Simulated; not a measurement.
# CaMnO3: trial inputs, part 4 of 4

Aim: change settings of a sound input for CaMnO3 at random, sound and unsound, see how each run ends, and step back from each failure until it runs.

DFT PBE, scalar-relativistic, plane waves, PAW for the reference; the trials change it, as their inputs show. The steps go on from the part before.

These settings were drawn at random to show what each does; none of the numbers is a converged property of the crystal.

The input of step 2, to which the differences refer:

```yaml
crystal:
  lattice:
    - [3.801716, 0.0, 0.0]
    - [0.0, 3.801716, 0.0]
    - [0.0, 0.0, 3.801716]
  atoms:
    - { symbol: Ca, position: [0.5, 0.5, 0.5] }
    - { symbol: Mn, position: [0.0, 0.0, 0.0], spin: 4.0 }
    - { symbol: O, position: [0.5, 0.0, 0.0] }
    - { symbol: O, position: [0.0, 0.5, 0.0] }
    - { symbol: O, position: [0.0, 0.0, 0.5] }
basis:
  ecutwfc: 420
kpoints:
  mp_grid: { grid: [4, 4, 4] }
hamiltonian:
  xc: pbe
scf:
  occupations: { method: gaussian, width: 0.1 }
  lower_state_search: "off"
output:
  forces: true
  stress: true
  eigenvalues: true
  populations: true
magnetization:
  spin_polarized: true
```

## Step 5: Trial 2, with the task set back

The input, input.yaml:

```yaml
crystal:
  lattice:
    - [3.801716, 0.0, 0.0]
    - [0.0, 3.801716, 0.0]
    - [0.0, 0.0, 3.801716]
  atoms:
    - { symbol: Ca, position: [0.5, 0.5, 0.5] }
    - { symbol: Mn, position: [0.0, 0.0, 0.0], spin: 2.64 }
    - { symbol: O, position: [0.5, 0.0, 0.0] }
    - { symbol: O, position: [0.0, 0.5, 0.0] }
    - { symbol: O, position: [0.0, 0.0, 0.5] }
basis:
  ecutwfc: 300
kpoints:
  mp_grid: { grid: [5, 1, 3] }
hamiltonian:
  xc: pbe
scf:
  occupations: { method: methfessel_paxton, width: 0.01 }
  lower_state_search: "off"
output:
  forces: true
  stress: true
  eigenvalues: true
  populations: true
magnetization:
  spin_polarized: true
```

Started as:

```sh
$ dft run input.yaml --threads 1 --pin off --max-ram 1331MiB --backend cpu --events-out ev --progress --plain --runs-dir out
```

What it wrote:

```text
Warning: basis.ecutwfc = 300 eV is below the records' recommended 420 eV, and the density's cutoff is lower with it unless basis.ecutrho_ratio is high enough to keep the records' density cutoff: compare with a run at a higher cutoff
Warning: crystal.symmetry: narrowed to the stabiliser of the k-point mesh — unitary ops 48 → 8; excluded 40 operations that carry a point of the 5×1×3 mesh (shift [0, 0, 0]) off the mesh (the run samples exactly the mesh kpoints.mp_grid names, as under crystal.symmetry.detect: false, and its converged state has the mesh's symmetry, not the crystal's; ε∞, the Born charges and the force constants of a linear response (`dielectric:` by the response, `phonons.method: dfpt`) are averaged over those of the crystal's operations that the state keeps within a tolerance, where `mesh_tensors`, `unaveraged_element` or `gamma_mean_max_change_ev_ang2` stands beside them; a row that `dielectric.field_direction` solves alone is averaged likewise, with nothing beside; a Γ-centred mesh of equal divisions is mapped onto itself by every operation and keeps the whole group, as does a half-shifted one under kpoints.further_shifts: images)
Warning: RAYON_NUM_THREADS=1 ignored (pool sized by the plan → 1); use --threads N
Engine: dft, x86_64-unknown-linux-gnu
Pseudopotentials: kind: paw
Pseudopotential: Ca, paw, valence charge 10, recommended cutoff 420 eV (normal), Ca.paw
Pseudopotential: Mn, paw, valence charge 15, recommended cutoff 420 eV (normal), Mn.paw
Pseudopotential: O, paw, valence charge 6, recommended cutoff 420 eV (normal), O.paw
Functional definition: PBE
  parameter kappa = 0.804
  parameter beta = 0.06672455060314922
  exchange = pbe_x(kappa = kappa, mu = beta*pi^2/3)
  correlation = pbe_c(beta = beta)
Crystal: 5 atoms, lattice volume = 54.946 Å³
Basis set: ecut = 300 eV, 619 PW (Γ), exchange–correlation on 48×48×48 points (8 copies of the dense FFT grid, shifted against one another)
Bands: 28, of which v1, the nominal top of the filled ones, is band 22 counted from 1 (21 counted from 0)
Symmetry: 8 space group operations
k-points: 6 of 15
Non-local potential: Ca, projectors of the file, l = 0: 3, l = 1: 2, l = 2: 2
Non-local potential: Mn, projectors of the file, l = 0: 3, l = 1: 2, l = 2: 3, l = 3: 1
Non-local potential: O, projectors of the file, l = 0: 2, l = 1: 2, l = 2: 1
PAW form: soft (Blöchl's): semilocal exchange-correlation on the pseudo side does not see the compensation charge
PAW one-centre angular grid: Ca, 110 points (default); XC on 64 Gauss nodes
PAW one-centre angular grid: Mn, 590 points (default); XC on 64 Gauss nodes
PAW one-centre angular grid: O, 110 points (default); XC on 64 Gauss nodes
Initial density: superposition of atomic densities (chi_scale 0.1, normalization cell, long waves kept (reshape's long-wave potential 0.00 eV rms))
Starting moments: Σ|m| = 2.64 μB on 1 of 5 sites
Initial wavefunctions: pseudopotential atomic-orbital guess
Functional: x = pbe(κ = 0.804, μ = 0.2195149727645171), c = pbe(β = 0.06672455060314922)
SCF iter   1: F=—  HF=-7418.383290 eV  |F-HF|=—  |Δ(HF+E_count)|=         —  Δρ=1.19e-1 (↑9.50e-2 ↓1.19e-1)  dr2=2.52e1  dr2_m=1.72e-1  M=2.333 μB ∫|m|=2.438 μB  β_m=0.30  ethr=3.10e-3  ⟨swp⟩=6.9  Hψ=1484  notcnv=0
preconditioner: auto → Resta (q_TF=auto, 2.619 Å⁻¹)  ε∞=7.1  [insulator: Δε(μ)=0.019 eV  Ē_g=11.667 eV  σ=0.010 eV  W_gap=0.80  n_scr=18 (ndim 8)  ℏωp=28.8 eV  f_vac=0.000  D(μ)=17.12/eV (n_scr^D=388)  ε∞_Penn≈7.1]
spin=Collinear: Resta preconditioning applied to the charge; magnetization (m = ρ↑ − ρ↓) channel mixes plain (no charge-response kernel on spin).
SCF iter   2: F=—  HF=-7418.362559 eV  |F-HF|=—  |Δ(HF+E_count)|=   2.07e-2  S|Δr|=    0.00e0  Δρ=9.03e-2 (↑8.47e-2 ↓9.03e-2)  dr2=1.35e1  dr2_m=4.44e-1  M=3.000 μB ∫|m|=3.067 μB  β_m=1.00  ethr=3.10e-3  ⟨swp⟩=2.9  Hψ=784  notcnv=0  defer=21
SCF iter   3: F=—  HF=-7416.782524 eV  |F-HF|=—  |Δ(HF+E_count)|=    1.58e0  S|Δr|=    0.00e0  Δρ=4.59e-2 (↑4.36e-2 ↓4.59e-2)  dr2=3.93e0  dr2_m=1.87e-2  M=3.000 μB ∫|m|=3.112 μB  β_m=1.00  ethr=3.10e-3  ⟨swp⟩=2.2  Hψ=726  notcnv=0  defer=27
SCF iter   4: F=—  HF=-7420.334379 eV  |F-HF|=—  |Δ(HF+E_count)|=    3.55e0  S|Δr|=    0.00e0  Δρ=2.36e-1 (↑1.52e-1 ↓2.36e-1)  dr2=7.86e1  dr2_m=1.28e0  M=2.777 μB ∫|m|=2.791 μB  β_m=0.30  ethr=3.10e-3  ⟨swp⟩=3.0  Hψ=761  notcnv=0  defer=21
SCF iter   5: F=—  HF=-7416.684809 eV  |F-HF|=—  |Δ(HF+E_count)|=    3.65e0  S|Δr|=    0.00e0  Δρ=3.34e-2 (↑3.34e-2 ↓3.04e-2)  dr2=5.00e-1  dr2_m=4.06e-1  M=3.000 μB ∫|m|=3.106 μB  β_m=1.00  ethr=3.10e-3  ⟨swp⟩=2.7  Hψ=730  notcnv=0  defer=21
SCF iter   6: F=—  HF=-7416.701100 eV  |F-HF|=—  |Δ(HF+E_count)|=   1.63e-2  S|Δr|=    0.00e0  Δρ=2.11e-2 (↑2.10e-2 ↓2.11e-2)  dr2=6.13e-1  dr2_m=6.45e-2  M=3.000 μB ∫|m|=3.172 μB  β_m=1.00  ethr=1.16e-3  ⟨swp⟩=2.1  Hψ=490  notcnv=0  defer=23
SCF iter   7: F=—  HF=-7416.700203 eV  |F-HF|=—  |Δ(HF+E_count)|=   8.97e-4  S|Δr|=    0.00e0  Δρ=1.17e-2 (↑1.17e-2 ↓9.94e-3)  dr2=1.14e-1  dr2_m=1.37e-2  M=3.000 μB ∫|m|=3.277 μB  β_m=0.30  ethr=1.16e-3  ⟨swp⟩=2.1  Hψ=412  notcnv=0  defer=23
Mixer restart at iter 7: flushing history
spin-set hold released at iteration 7 (site moments contracting): the magnetisation degrees of freedom join the quasi-Newton model from the next iteration; the mixer history was flushed
SCF iter   8: F=—  HF=-7416.738698 eV  |F-HF|=—  |Δ(HF+E_count)|=   3.85e-2  S|Δr|=    0.00e0  Δρ=1.43e-2 (↑1.43e-2 ↓7.03e-3)  dr2=7.32e-2  dr2_m=4.10e-2  M=3.009 μB ∫|m|=3.398 μB  β_m=0.43  ethr=2.65e-4  ⟨swp⟩=2.0  Hψ=444  notcnv=0  defer=21
SCF iter   9: F=—  HF=-7416.780292 eV  |F-HF|=—  |Δ(HF+E_count)|=   4.16e-2  S|Δr|=    0.00e0  Δρ=1.03e-2 (↑1.03e-2 ↓7.64e-3)  dr2=9.46e-2  dr2_m=1.55e-2  M=3.000 μB ∫|m|=3.371 μB  β_m=0.30  ethr=1.70e-4  ⟨swp⟩=2.2  Hψ=483  notcnv=0  defer=21
[... 6 lines left out ...]
SCF iter  16: F=—  HF=-7416.801814 eV  |F-HF|=—  |Δ(HF+E_count)|=   6.46e-5  S|Δr|=    0.00e0  Δρ=2.40e-3 (↑2.40e-3 ↓1.03e-4)  dr2=2.42e-3  dr2_m=7.12e-4  M=3.000 μB ∫|m|=3.503 μB  β_m=0.79  ethr=1.63e-6  ⟨swp⟩=1.0  Hψ=315  notcnv=0  defer=21  recentre
SCF iter  17: F=—  HF=-7416.801887 eV  |F-HF|=—  |Δ(HF+E_count)|=   7.36e-5  S|Δr|=    0.00e0  Δρ=2.76e-3 (↑2.76e-3 ↓1.37e-4)  dr2=3.82e-3  dr2_m=8.87e-4  M=3.000 μB ∫|m|=3.551 μB  β_m=0.58  ethr=1.63e-6  ⟨swp⟩=1.9  Hψ=416  notcnv=0  defer=21
SCF iter  18: F=—  HF=-7416.801800 eV  |F-HF|=—  |Δ(HF+E_count)|=   8.72e-5  S|Δr|=    0.00e0  Δρ=1.04e-3 (↑1.04e-3 ↓4.97e-5)  dr2=4.14e-4  dr2_m=1.33e-4  M=3.000 μB ∫|m|=3.526 μB  β_m=0.79  ethr=1.63e-6  ⟨swp⟩=1.1  Hψ=327  notcnv=0  defer=21
SCF iter  19: F=—  HF=-7416.801799 eV  |F-HF|=—  |Δ(HF+E_count)|=   8.98e-7  S|Δr|=    0.00e0  Δρ=4.17e-4 (↑4.17e-4 ↓2.28e-5)  dr2=8.83e-5  dr2_m=2.25e-5  M=3.000 μB ∫|m|=3.519 μB  β_m=0.89  ethr=9.62e-7  ⟨swp⟩=1.2  Hψ=319  notcnv=0  defer=21
SCF iter  20: F=—  HF=-7416.803725 eV  |F-HF|=—  |Δ(HF+E_count)|=   1.93e-3  S|Δr|=    0.00e0  Δρ=2.52e-4 (↑2.52e-4 ↓3.77e-5)  dr2=3.58e-5  dr2_m=7.89e-6  M=3.000 μB ∫|m|=3.519 μB  β_m=0.95  ethr=2.05e-7  ⟨swp⟩=2.0  Hψ=605  notcnv=0  defer=21
SCF iter  21: F=—  HF=-7416.803724 eV  |F-HF|=—  |Δ(HF+E_count)|=   3.05e-7  S|Δr|=    0.00e0  Δρ=1.05e-4 (↑1.05e-4 ↓1.66e-5)  dr2=6.22e-6  dr2_m=1.30e-6  M=3.000 μB ∫|m|=3.521 μB  β_m=0.97  ethr=8.32e-8  ⟨swp⟩=1.0  Hψ=315  notcnv=0  defer=21
SCF iter  22: F=—  HF=-7416.803724 eV  |F-HF|=—  |Δ(HF+E_count)|=   1.35e-7  S|Δr|=    0.00e0  Δρ=1.17e-4 (↑1.17e-4 ↓1.33e-5)  dr2=7.62e-6  dr2_m=1.58e-6  M=3.000 μB ∫|m|=3.524 μB  β_m=0.97  ethr=1.45e-8  ⟨swp⟩=1.1  Hψ=316  notcnv=0  defer=21
SCF iter  23: F=—  HF=-7416.803724 eV  |F-HF|=—  |Δ(HF+E_count)|=   1.83e-7  S|Δr|=    0.00e0  Δρ=2.42e-5 (↑2.42e-5 ↓3.89e-6)  dr2=3.10e-7  dr2_m=6.94e-8  M=3.000 μB ∫|m|=3.522 μB  β_m=0.81  ethr=1.45e-8  ⟨swp⟩=1.0  Hψ=315  notcnv=0  defer=21
SCF iter  24: F=—  HF=-7416.803724 eV  |F-HF|=—  |Δ(HF+E_count)|=  2.81e-10  S|Δr|=    0.00e0  Δρ=3.41e-5 (↑3.41e-5 ↓1.60e-6)  dr2=5.61e-7  dr2_m=1.50e-7  M=3.000 μB ∫|m|=3.522 μB  β_m=0.81  ethr=7.20e-10  ⟨swp⟩=1.1  Hψ=317  notcnv=0  defer=21
SCF iter  25: F=-7416.803724 eV  HF=-7416.803724 eV  |F-HF|=3.92e-8  |Δ(HF+E_count)|=   7.90e-9  S|Δr|=    0.00e0  Δρ=1.11e-5 (↑1.11e-5 ↓7.86e-7)  dr2=5.38e-8  dr2_m=1.53e-8  M=3.000 μB ∫|m|=3.522 μB  ethr=2.33e-10  ⟨swp⟩=5.3  Hψ=1067  notcnv=0
SCF 1 converged in 25 iterations: F = -7416.803724 eV  dr2 = 5.38e-8
this state was not tested for a lower state beside it, because cold or Methfessel-Paxton smearing, or corrected tetrahedra, fill the levels in a way that the test cannot read (fill_not_monotonic; see scf.lower_state_search)
SCF converged after 25 iterations
Magnetization: 3.0000 μB (23.0000 up, 20.0000 down)
Absolute magnetization: 3.5363 μB (∫|ρ↑−ρ↓|, with the PAW one-centre terms)
Spin contamination: 0.2694 ħ² per cell (⟨S²⟩ above its minimum at these occupations)
Per-site moments (μB) at R_I (Å): [(0.008470003401027593, 1.1088904050449762), (2.688874130636025, 0.784103925), (0.027714941805297957, 0.784103925), (-0.14319420876027636, 0.784103925), (0.012015497745924, 0.784103925)]
Free energy (F): -7416.803724 eV
Harris-Foulkes:  -7416.803724 eV  (|F-HF|=3.92e-8)
Internal energy: -7416.803127 eV  (E = F + TS)
E sigma→0 (E₀):  -7416.803575 eV
Entropy (-TS):   -0.000597 eV (-0.119 meV/atom)
Fermi energy:    9.399243 eV
--- Per-component energies (eV) ---
  E_band       = -391.948139
  E_kinetic    = 1113.693778
  E_local      = -3824.289805  (includes V_loc(G=0)·N_el)
  E_nonlocal   = 439.787896
  E_hartree    = 1472.101873
  E_xc         = -475.266816
  E_vxc        = -603.092877  (∫ρ·V_xc dr)
  E_paw        = -2627.017552  (= ΣΔE_a)
  E_vpaw       = -462.283451  (= ΣTr[D̂ρ^β])
  E_aug_tail   = 0.028590  (compensation charges beyond the density's cutoff)
  E_ewald      = -3515.841093
  E_smearing   = -0.000597  (= −TS)
  E_closure    = -0.000000  (closes the sum)
  Σ components = -7416.803724   (vs F -7416.803724, Δ=0.00e0)
--- Forces (eV/Å), atoms counted from 1 ---
  atom   1  Ca    -0.00000000     0.00000000     0.00000000
  atom   2  Mn     0.00000000     0.00000000     0.00000000
  atom   3  O      0.00000000     0.00000000     0.00000000
  atom   4  O     -0.00000000     0.00000000     0.00000000
  atom   5  O      0.00000000     0.00000000     0.00000000
  max |Σ_I F_I| component: 6.31e-30 eV/Å
--- Stress (GPa, compression-positive) ---
      -13.183139       0.000000       0.000000
        0.000000      34.806559       0.000000
        0.000000       0.000000     -11.965448
  P = ⅓ Tr σ = 3.2193 GPa (32.193 kbar)
--- Band table (eV; the first three rows and the last of 12) ---
  k-point 0 ↑: bands = ["-72.1499", "-40.8683", "-40.7708", "-40.7670", "-29.3185", "-10.2997", "-10.2649", "-10.2640", "-8.7780", "-7.4825", "-6.4575", "5.4930", "5.5282", "5.7878", "7.0062", "7.0446", "7.0830", "8.0448", "8.3580", "8.3917", "8.9041", "8.9909", "9.3068", "9.4000", "9.4247", "14.6079", "14.7431", "15.5136"]
  k-point 1 ↑: bands = ["-72.1499", "-40.8721", "-40.7751", "-40.7746", "-29.3125", "-10.5561", "-10.2883", "-10.2534", "-8.1776", "-7.4868", "-6.4443", "4.0187", "5.4812", "5.6144", "6.1326", "6.2607", "6.9460", "7.0534", "8.2614", "8.7426", "8.9359", "9.1665", "9.3030", "9.4446", "11.3091", "15.6389", "15.8722", "16.2246"]
  k-point 2 ↑: bands = ["-72.1499", "-40.8715", "-40.7778", "-40.7701", "-29.3160", "-10.4089", "-10.2950", "-10.2605", "-8.5122", "-7.4760", "-6.4468", "4.6952", "5.4806", "5.6665", "6.5418", "6.6055", "7.0787", "7.5102", "8.4747", "8.6214", "8.8277", "8.9206", "9.3092", "9.3175", "10.5170", "15.0797", "15.2440", "16.2181"]
  k-point 5 ↓: bands = ["-68.6677", "-37.4986", "-37.3954", "-37.3551", "-29.2989", "-10.4935", "-10.4281", "-10.2616", "-7.5702", "-7.3330", "-6.7533", "4.0668", "4.7863", "4.9324", "6.2738", "6.6165", "7.9293", "8.0933", "8.2767", "9.0543", "11.5674", "11.7515", "11.9538", "12.5011", "14.6271", "16.2815", "16.6594", "16.9548"]
--- Löwdin populations: 5 sites ---
  site symbol       q [e]    m [muB]
     0     Ca      8.3800     0.0103
     1     Mn     13.5738     3.0224
     2      O      6.7519     0.0534
     3      O      7.1502    -0.1622
     4      O      6.7682     0.0359
  spilling = 0.008743 (of n_electrons = 43.000000)
```

Run time: 3.8 s. Hardware: 1 thread of an x86-64 CPU, shared host; peak memory 0.31 GiB.

The run converges in 25 SCF iterations on 6 irreducible k-points: energy 954 meV per atom above the reference, pressure 3.22 GPa, no gap on the mesh, cell moment 3.00 μB. It warns that the cutoff lies under the recommended one; that the state wasn't tested for a lower one; that the mesh lowers the symmetry.

## Step 6: Results

This closing draws on all 4 parts.

| trial | keys drawn | first outcome | set back | last run, energy against the reference (per atom) | its CPU time |
| --- | --- | --- | --- | --- | --- |
| 1 | the band count, the k-points | converged | none | 34.1 meV | 7.3 s |
| 2 | the wavefunction cutoff, the k-points, the occupations, the task | not converged | the task | 954 meV | 3.8 s |

Of the 2 drawn inputs in this table 1 converged at once. Energies (at zero smearing) are compared only where functional, U, dispersion, potentials, charge, fields and number of atoms are the reference's. The inputs are trials, many of them unsound on purpose. Their numbers show the effect of the settings and aren't properties of the material.
